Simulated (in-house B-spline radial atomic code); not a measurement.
**Sb⁴⁰⁺: ionisation energy by several methods**

Aim: the ionisation energy of Sb⁴⁰⁺ by several methods, each as the difference of two self-consistent energies (Sb⁴⁰⁺ and the next ion, [He] 2s2 2p6).

Program: in-house B-spline radial atomic code version 1. Level of theory: non-relativistic, several functionals, spin-polarised, exact exchange averaged over the configuration; spherical all-electron atom at the radial basis limit. These are calculated values, not measurements, unless marked.

## Step 1: Starting point

* element: antimony (Z = 51)
* charge: +40
* electrons: 11
* configuration: [Ne] 3s1
* nucleus: point

Outer shells as boxes (Hund's rule):

[Ne] 3s1
```
[Ne] core
3s [↑ ]
```

Where spins are not typed, each open shell is filled with up spins first.

## Step 2: LC-ωPBE

Settings, as recorded:

```ini
Z = 51
electrons = 11.0
configuration = [Ne] 3s1
hamiltonian = nr
method = lc_wpbe
spin_polarised = True
exact_exchange = averaged over the configuration
```

The run is started by

```
python run_scf.py task.json out
```

task.json lists these runs, among others, and the program works through them in turn.

The program writes no log. Results of the run, from its result record (rounded, main fields):

```text
{
  "status": "converged",
  "scf [iteration, energy, orbital gradient]": [
    [1, -4851.87232275, 5.46],
    [2, -4873.05517483, 0.419],
    [3, -4873.15900913, 0.193],
    [4, -4873.18116016, 0.089],
    [5, -4873.18710018, 0.00714],
    [6, -4873.18713769, 2.15e-06],
    [7, -4873.18713769, 2.05e-08]
  ],
  "energy [hartree]": {"total": -4873.18713769, "kinetic": 4872.73169121, "nuclear": -10200.6690593, "coulomb": 540.89358296, "exact_exchange": -2.47834778869, "xc": -83.6650047554},
  "orbitals [hartree, bohr; first row names the columns]": [
    ["name", "occ", "eps", "<r>", "<r^2>", "<1/r>", "r_max", "density_at_nucleus", "spin_orbit_zeta"],
    ["1s up", 1.0, -1165.8263, 0.029796, 0.0011872, 50.502, 0.019739, 41432.0, "-"],
    ["1s down", 1.0, -1165.7463, 0.029797, 0.0011873, 50.5, 0.01974, 41427.0, "-"],
    ["2s up", 1.0, -247.36496, 0.12621, 0.018641, 11.781, 0.1082, 4493.7, "-"],
    ["2s down", 1.0, -247.24242, 0.12616, 0.018624, 11.785, 0.1082, 4495.8, "-"],
    ["2p up", 3.0, -238.6199, 0.10737, 0.013944, 11.75, 0.084559, "-", 5.8616],
    ["2p down", 3.0, -238.5173, 0.10733, 0.013931, 11.753, 0.084555, "-", 5.8646],
    ["3s up", 1.0, -102.29103, 0.29911, 0.10156, 4.9334, 0.28554, 1180.6, "-"]
  ],
  "sum_r [bohr^k]": {"-1": 200.0131, "1": 1.255191, "2": 0.224826},
  "density_at_nucleus [bohr^-3]": 93029.12,
  "spin_density_at_nucleus [bohr^-3]": 1182.608,
  "mass_velocity [hartree]": -538.5679,
  "darwin [hartree]": 396.8621,
  "radius_at_0.001 [bohr]": 0.743,
  "radius_enclosing_fraction [bohr]": {"0.5": 0.09716, "0.9": 0.2183, "0.99": 0.4257},
  "slater [hartree]": {
    "F0(2p up,2p up)": 8.4734,
    "F2(2p up,2p up)": 4.0593,
    "F0(2p up,2p down)": 8.4748,
    "F2(2p up,2p down)": 4.0601,
    "F0(2p up,3s up)": 3.9237,
    "G1(2p up,3s up)": 0.41507,
    "F0(2p down,2p down)": 8.4761,
    "F2(2p down,2p down)": 4.061,
    "F0(2p down,3s up)": 3.9239,
    "F0(3s up,3s up)": 2.9978
  },
  "ionisation_energy [hartree]": 103.306691
}
```

It took 0.23 s on 1 thread, shared host.

The run also solves the next ion with the same method; the record keeps the difference, ionisation_energy. radius_at_0.001 is where the density falls to 0.001 electrons per bohr³.

Radial density 4πr²n(r) and radial functions P(r) = rR(r):

```
r (bohr)      4πr²n  2p down    3s up
 0.00178      3.089   0.0100   0.1978
 0.00249      5.622   0.0193   0.2665
 0.00348      9.926   0.0367   0.3533
 0.00486      16.82   0.0691   0.4578
 0.00680      27.03   0.1288   0.5748
 0.00952      40.20   0.2357   0.6869
  0.0133      53.64   0.4184   0.7582
  0.0186      62.20   0.7166   0.7314
  0.0261      60.98   1.1710   0.5261
  0.0365      53.31   1.7727   0.0851
  0.0510      53.01   2.4317  -0.5537
  0.0714      66.23   2.9210  -1.1465
  0.0998      70.46   2.9159  -1.2039
   0.140      44.76   2.2510  -0.3066
   0.195      15.67   1.2377   1.1893
   0.273      6.114   0.4155   2.1130
   0.382      2.661   0.0707   1.6164
   0.535     0.3277   0.0046   0.5723
   0.748   0.006271   0.0001   0.0792
    1.05  8.953e-06   0.0000   0.0030
```

On the record's full grid the radial density has clear maxima near r = 0.022, 0.084 bohr.

X-ray form factor of the spherical density:

```
sinθ/λ (1/Å)  f (electrons)
           0         11.000
         0.1         10.983
         0.2         10.934
         0.3         10.853
         0.4         10.742
         0.6         10.440
         0.8         10.049
           1          9.596
         1.4          8.596
         1.8          7.586
         2.5          5.965
           4          3.320
           6          1.678
```

## Step 3: PBE0

Changes to the settings of step 2:

```diff
@@ -4,3 +4,3 @@
 hamiltonian = nr
-method = lc_wpbe
+method = pbe0
 spin_polarised = True
```

Main fields:

```text
{
  "status": "converged",
  "scf [iteration, energy, orbital gradient]": [
    [1, -4851.97726309, 5.46],
    [2, -4873.21300704, 0.369],
    [3, -4873.29636334, 0.172],
    [4, -4873.31445516, 0.08],
    [5, -4873.31942498, 0.00568],
    [6, -4873.31944997, 3.86e-06],
    [7, -4873.31944997, 1.58e-08]
  ],
  "energy [hartree]": {"total": -4873.31944997, "kinetic": 4872.86775892, "nuclear": -10200.8468098, "coulomb": 540.942513623, "exact_exchange": -21.586545861, "xc": -64.6963668912},
  "orbitals [hartree, bohr; first row names the columns]": [
    ["name", "occ", "eps", "<r>"],
    ["1s up", 1.0, -1168.9568, 0.029796],
    ["1s down", 1.0, -1168.8358, 0.029798],
    ["2s up", 1.0, -248.39494, 0.12608],
    ["2s down", 1.0, -248.22619, 0.12609],
    ["2p up", 3.0, -239.42781, 0.10735],
    ["2p down", 3.0, -239.31943, 0.10732],
    ["3s up", 1.0, -102.32248, 0.29935]
  ],
  "sum_r [bohr^k]": {"-1": 200.0166, "1": 1.255129, "2": 0.224843},
  "ionisation_energy [hartree]": 103.252538
}
```

It took 0.09 s on 1 thread, shared host.

## Step 4: ωB97X

Changes to the settings of step 3:

```diff
@@ -4,3 +4,3 @@
 hamiltonian = nr
-method = pbe0
+method = wb97x
 spin_polarised = True
```

Main fields:

```text
{
  "status": "converged",
  "scf [iteration, energy, orbital gradient]": [
    [1, -4852.87376817, 5.45],
    [2, -4874.15719469, 0.406],
    [3, -4874.24243637, 0.189],
    [4, -4874.26091205, 0.0881],
    [5, -4874.26598138, 0.00614],
    [6, -4874.26600711, 1.08e-05],
    [7, -4874.26600711, 1.75e-07]
  ],
  "energy [hartree]": {"total": -4874.26600711, "kinetic": 4873.92428406, "nuclear": -10202.002386, "coulomb": 541.060274784, "exact_exchange": -15.186740727, "xc": -72.0614392088},
  "orbitals [hartree, bohr; first row names the columns]": [
    ["name", "occ", "eps", "<r>"],
    ["1s up", 1.0, -1167.9221, 0.029795],
    ["1s down", 1.0, -1167.8181, 0.029796],
    ["2s up", 1.0, -248.08892, 0.12609],
    ["2s down", 1.0, -247.99511, 0.12601],
    ["2p up", 3.0, -239.20169, 0.10734],
    ["2p down", 3.0, -239.13575, 0.10728],
    ["3s up", 1.0, -102.38824, 0.29897]
  ],
  "sum_r [bohr^k]": {"-1": 200.0393, "1": 1.254501, "2": 0.224458},
  "ionisation_energy [hartree]": 102.965089
}
```

Run time: 0.12 s. Hardware: 1 thread, shared host.

## Step 5: All methods side by side

| method | rung | total energy (hartree) | ΔSCF (eV) | −ε highest (eV) | ΔSCF less tabulated (eV) |
| --- | --- | --- | --- | --- | --- |
| PBE0 | global hybrid | -4873.3194 | 2809.64 | 2784.34 (3s up) | -90.36 |
| LC-ωPBE | range-separated hybrid | -4873.1871 | 2811.12 | 2783.48 (3s up) | -88.88 |
| ωB97X | range-separated hybrid | -4874.2660 | 2801.82 | 2786.13 (3s up) | -98.18 |

**Reading.** Tables give 2900 ± 0.5 eV (semi-empirical; NIST Atomic Spectra Database) for the ionisation energy. LC-ωPBE misses by -88.88 eV, the least, and ωB97X by -98.18 eV (3.4 %), the most. All methods miss on the same side by much the same amount, which points to something that they share. These runs lack relativity altogether, which can outweigh the gaps between the methods, so the nearest may be so by luck. These runs leave out relativity, which matters at this nuclear charge.

Cost against accuracy (CPU time on one thread of a shared host; * marks runs that also wrote radial tables):

| method | CPU time | miss (eV) |
| --- | --- | --- |
| PBE0* | 0.09 s | -90.36 |
| ωB97X | 0.12 s | -98.18 |
| LC-ωPBE* | 0.23 s | -88.88 |
